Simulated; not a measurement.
Debugging a comparison of functionals at one structure of LuSe2, space group P4/nmm (unnamed code's Python interface).

`luse2.vasp`
```text
LuSe2
1.0
   4.00560461    0.00000000    0.00000000
   0.00000000    4.00560461    0.00000000
   0.00000000    0.00000000    8.12390357
Lu Se
2 4
Direct
   0.00000000    0.50000000    0.72711868
   0.50000000    0.00000000    0.27288132
   0.00000000    0.50000000    0.37095288
   0.50000000    0.00000000    0.62904712
   0.00000000    0.00000000    0.00000000
   0.50000000    0.50000000    0.00000000
```

The script, `xc_luse2.py`:
```python
import logging
import sys
import warnings

import dft as az
from ase.io import read

logging.basicConfig(stream=sys.stdout, format="%(levelname)s %(message)s")
log = logging.getLogger("run")
log.setLevel(logging.INFO)


def main() -> None:
    warnings.simplefilter("ignore", az.DeckWarning)

    atoms = read("luse2.vasp", format="vasp")
    cell = az.Crystal.from_ase(atoms)

    base = (
        cell.calculation()
        .pseudopotentials("paw")
        .basis(21 * az.Ha)
        .kpoints(4, 4, 2)
        .occupations("fixed")
        .stress()
        .band_table()
    )

    rows = []
    for value in ["blyp", "pbesol", "r2scan"]:
        r = base.functional(value).run().report
        rows.append((value, r["free_energy_ev"] / len(r["lattice"]["sites"]), r["n_iterations"], sum(r["stress_gpa"][i][i] for i in range(3)) / 3, r["gap_by_band_count_ev"], r["n_kpoints"]))

    log.info("  functional   F/atom (eV)    iterations       P (GPa)  gap by band count (eV)      k-points")
    for row in rows:
        log.info(f"{str(row[0]):>12s}  {row[1]:12.5f}  {row[2]:12d}  {row[3]:12.3f}  {row[4]:22.3f}  {row[5]:12d}")


if __name__ == "__main__":
    main()
```

`python xc_luse2.py` gives:
```text
RunWarning: iter 1: σ=0 fill of 57 bands saw a band overlap (occupied 16.2518 eV > unoccupied 11.7202 eV) — on an unconverged iterate often a transient of an unconverged empty band; one that stands [...]
RunWarning: a fill by count may have filled part of one level: at k-index 10 the highest filled band, 16.494049 eV, and the lowest empty band, 16.494049 eV, stand 0.000e0 eV apart, within the solve's [...]
RunWarning: the bands overlap at the fill by count (57 filled at each k-point of a channel): the highest filled level, 16.494049 eV at k-index 10, stands 4.7448 eV over the lowest empty one, [...]
INFO   functional   F/atom (eV)    iterations       P (GPa)  gap by band count (eV)      k-points
INFO         blyp   -8573.21307            10         7.668                  -4.745            12
INFO       pbesol   -8487.91438             9        -1.251                  -4.878            12
INFO       r2scan   -8568.06077             9         1.699                  -5.129            12
```
(Warnings from the package without file and line, shortened, repeats left out.)

No error stopped it. What is wrong with the input all the same?

The fault: fixed occupations, though the bands overlap at this level of theory. The change:

```diff
--- before
+++ after
@@ -23,5 +23,4 @@
         .kpoints(4, 4, 2)
-        .occupations("fixed")
+        .occupations("fermi_dirac", width=0.1)
         .stress()
-        .band_table()
     )
@@ -31,7 +30,7 @@
         r = base.functional(value).run().report
-        rows.append((value, r["free_energy_ev"] / len(r["lattice"]["sites"]), r["n_iterations"], sum(r["stress_gpa"][i][i] for i in range(3)) / 3, r["gap_by_band_count_ev"], r["n_kpoints"]))
+        rows.append((value, r["free_energy_ev"] / len(r["lattice"]["sites"]), r["n_iterations"], sum(r["stress_gpa"][i][i] for i in range(3)) / 3, r["n_kpoints"]))
 
-    log.info("  functional   F/atom (eV)    iterations       P (GPa)  gap by band count (eV)      k-points")
+    log.info("  functional   F/atom (eV)    iterations       P (GPa)      k-points")
     for row in rows:
-        log.info(f"{str(row[0]):>12s}  {row[1]:12.5f}  {row[2]:12d}  {row[3]:12.3f}  {row[4]:22.3f}  {row[5]:12d}")
+        log.info(f"{str(row[0]):>12s}  {row[1]:12.5f}  {row[2]:12d}  {row[3]:12.3f}  {row[4]:12d}")
```

The mended script runs so:

Output of `python xc_luse2.py`:
```text
INFO   functional   F/atom (eV)    iterations       P (GPa)      k-points
INFO         blyp   -8573.41536            10         6.553            12
INFO       pbesol   -8488.11624            10        -2.378            12
INFO       r2scan   -8568.28307             8         0.568            12
```

Reading the output:
- BLYP can be off by several per cent in the lattices of metals, and by several GPa in the pressure at a fixed cell.
- The mesh is modest for a metal, so energies can be off by several to tens of meV an atom and pressures by half a GPa or more; differences at equal mesh fare better.
- Pressure is positive in compression.
- This cell is a computed structure, which may not be the phase found in nature.
- Total energies of different functionals can't be compared; pressures, moments and gaps at this one structure can.
- The whole script took 38 s on 1 thread of Arm Neoverse V2, with other jobs on the host, peak memory 0.86 GiB.
